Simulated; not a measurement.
**La2Si3Rh: from the listed structure to its properties**

This session takes La2Si3Rh and sets out to relax cell and atoms and see whether it has a gap, which orbitals make up the states near it and how charge is shared.

Computed with an electronic-structure code (DFT r2SCAN, scalar-relativistic, plane waves, PAW, unless a step's input says otherwise).

## 1. The system as given

The structure is hexagonal, space group P6_3/mmc (No. 194). Conventional cell: a = 8.337 Å, b = 8.337 Å, c = 8.609 Å, α = 90.00°, β = 90.00°, γ = 120.00°. Around La (site symmetry -6m2) lie 12 Si at 3.21 to 3.23 Å. Around La (site symmetry mm2) lie 4 Rh at 3.21 to 3.24 Å and 8 Si at 3.22 to 3.25 Å. Si (site symmetry m) has 2 Si at 2.40 Å and 1 Rh at 2.42 Å and 6 La at 3.21 to 3.25 Å as nearest neighbours. Rh (site symmetry 3m) has 3 Si at 2.42 Å as nearest neighbours.

Structure file:

```cif
data_structure
_symmetry_space_group_name_H-M 'P6_3/mmc'
_symmetry_Int_Tables_number 194
_cell_length_a 8.3369
_cell_length_b 8.3369
_cell_length_c 8.6091
_cell_angle_alpha 90.000
_cell_angle_beta 90.000
_cell_angle_gamma 120.000
_cell_volume 518.20
loop_
_atom_site_label
_atom_site_type_symbol
_atom_site_symmetry_multiplicity
_atom_site_Wyckoff_symbol
_atom_site_fract_x
_atom_site_fract_y
_atom_site_fract_z
_atom_site_occupancy
La1 La 2 b 0.00000 0.00000 0.75000 1
La2 La 6 h 0.49868 0.99735 0.75000 1
Si1 Si 12 k 0.83409 0.66817 0.00128 1
Rh1 Rh 4 f 0.66667 0.33333 0.99485 1
```

Source of the structure: the Materials Project (structure only).

(A quick probe on a coarse mesh, which set the mesh and smearing, is not shown.)

## 3. Full relaxation

The input, input.yaml:

```yaml
crystal:
  lattice:
    - [8.3369341586, 0.0, 0.0]
    - [-4.1684670793, 7.219996771, 0.0]
    - [0.0, 0.0, 8.609071]
  atoms:
    - { symbol: La, position: [0.0, 0.0, 0.75] }
    - { symbol: La, position: [0.0, 0.0, 0.25] }
    - { symbol: La, position: [0.498675, 0.99735, 0.75] }
    - { symbol: La, position: [0.00265, 0.501325, 0.75] }
    - { symbol: La, position: [0.498675, 0.501325, 0.75] }
    - { symbol: La, position: [0.501325, 0.00265, 0.25] }
    - { symbol: La, position: [0.99735, 0.498675, 0.25] }
    - { symbol: La, position: [0.501325, 0.498675, 0.25] }
    - { symbol: Si, position: [0.834086, 0.668172, 0.00128] }
    - { symbol: Si, position: [0.331828, 0.165914, 0.00128] }
    - { symbol: Si, position: [0.834086, 0.165914, 0.00128] }
    - { symbol: Si, position: [0.165914, 0.331828, 0.99872] }
    - { symbol: Si, position: [0.668172, 0.834086, 0.99872] }
    - { symbol: Si, position: [0.165914, 0.834086, 0.99872] }
    - { symbol: Si, position: [0.165914, 0.331828, 0.50128] }
    - { symbol: Si, position: [0.668172, 0.834086, 0.50128] }
    - { symbol: Si, position: [0.165914, 0.834086, 0.50128] }
    - { symbol: Si, position: [0.834086, 0.668172, 0.49872] }
    - { symbol: Si, position: [0.331828, 0.165914, 0.49872] }
    - { symbol: Si, position: [0.834086, 0.165914, 0.49872] }
    - { symbol: Rh, position: [0.66666667, 0.33333333, 0.994853] }
    - { symbol: Rh, position: [0.33333333, 0.66666667, 0.005147] }
    - { symbol: Rh, position: [0.33333333, 0.66666667, 0.494853] }
    - { symbol: Rh, position: [0.66666667, 0.33333333, 0.505147] }
basis:
  ecutwfc: 500
kpoints:
  mp_grid: { grid: [6, 6, 4] }
hamiltonian:
  xc: r2scan
scf:
  occupations: { method: gaussian, width: 0.1 }
output:
  forces: true
  stress: true
  eigenvalues: true
relax:
  adjacent_minimum: "off"
  f_tol: 0.005
  max_steps: 80
  cell: { stress_tol: 0.05 }
```

Launch:

```
dft run input.yaml --threads 8 --pin off --max-ram 22528MiB --backend cpu --events-out ev --progress --plain --runs-dir out
```

Further runs follow: electronic structure at the relaxed geometry.

Q: Predict the outcome of this session. Wanted: relaxed cell; volume; gap; states at the Fermi level.

**Answer**, as computed:

```
                   quantity                                                                       value
relaxed cell (conventional)  a = 8.294 Å, b = 8.294 Å, c = 4.369 Å, α = 90.00°, β = 90.00°, γ = 120.00°
       space group (0.01 Å)                                                            P6/mmm (No. 191)
                     volume                                                               21.69 Å³/atom
                        gap                                                                none (metal)
  states at the Fermi level                                                        6.70 per eV per cell
```

What this shows: Relaxation left the volume within 0.5 % of the start. The shape changed too: the edges of the input's cell moved by -0.5, -0.5, +1.5 %. A measured lattice constant a of La2Si3Rh is 8.28 Å (powder; “Positive and negative pressure effects on the magnetic ordering and the Kondo effect in the compound Ce2RhSi3”, 2007, arxiv:0707.2518); the calculated 8.294 Å misses it by +0.2 %. The measured c of this compound is far from this cell's, so the row may belong to another stacking. A measured lattice constant c of La2Si3Rh is 8.65 Å (powder; “Positive and negative pressure effects on the magnetic ordering and the Kondo effect in the compound Ce2RhSi3”, 2007, arxiv:0707.2518); the calculated 4.369 Å misses it by -49.5 %. So large a difference can come from the functional (as between layers that it hardly binds), but also from another choice of axes, another phase or a misread value. That is the cell relaxed with r2SCAN, without thermal expansion or zero-point motion. Bands cross the Fermi level: a metal at this level of theory. Of the projected weight within 0.25 eV of the Fermi level, the largest part is La 5d (43 %) and Si 3p (30 %). Spin-orbit coupling is left out, which matters for the bands of La.

**Sources of the measured values.**

From “Positive and negative pressure effects on the magnetic ordering and the Kondo effect in the compound Ce2RhSi3”, 2007, arxiv:0707.2518, for a powder of La2Si3Rh: lattice constant a 8.28 ± 0.004 Å; lattice constant c 8.65 ± 0.004 Å.

Wall times with 24 atoms in the input: r2SCAN single point (2 runs), 12 s to 2.3 min each; r2SCAN cell relaxation, 3.4 min. They ran on 8 threads of Intel Xeon Platinum 8259CL (Skylake/Cascade Lake). This isn't a like-for-like benchmark. The hosts were shared, and the program was a development build.
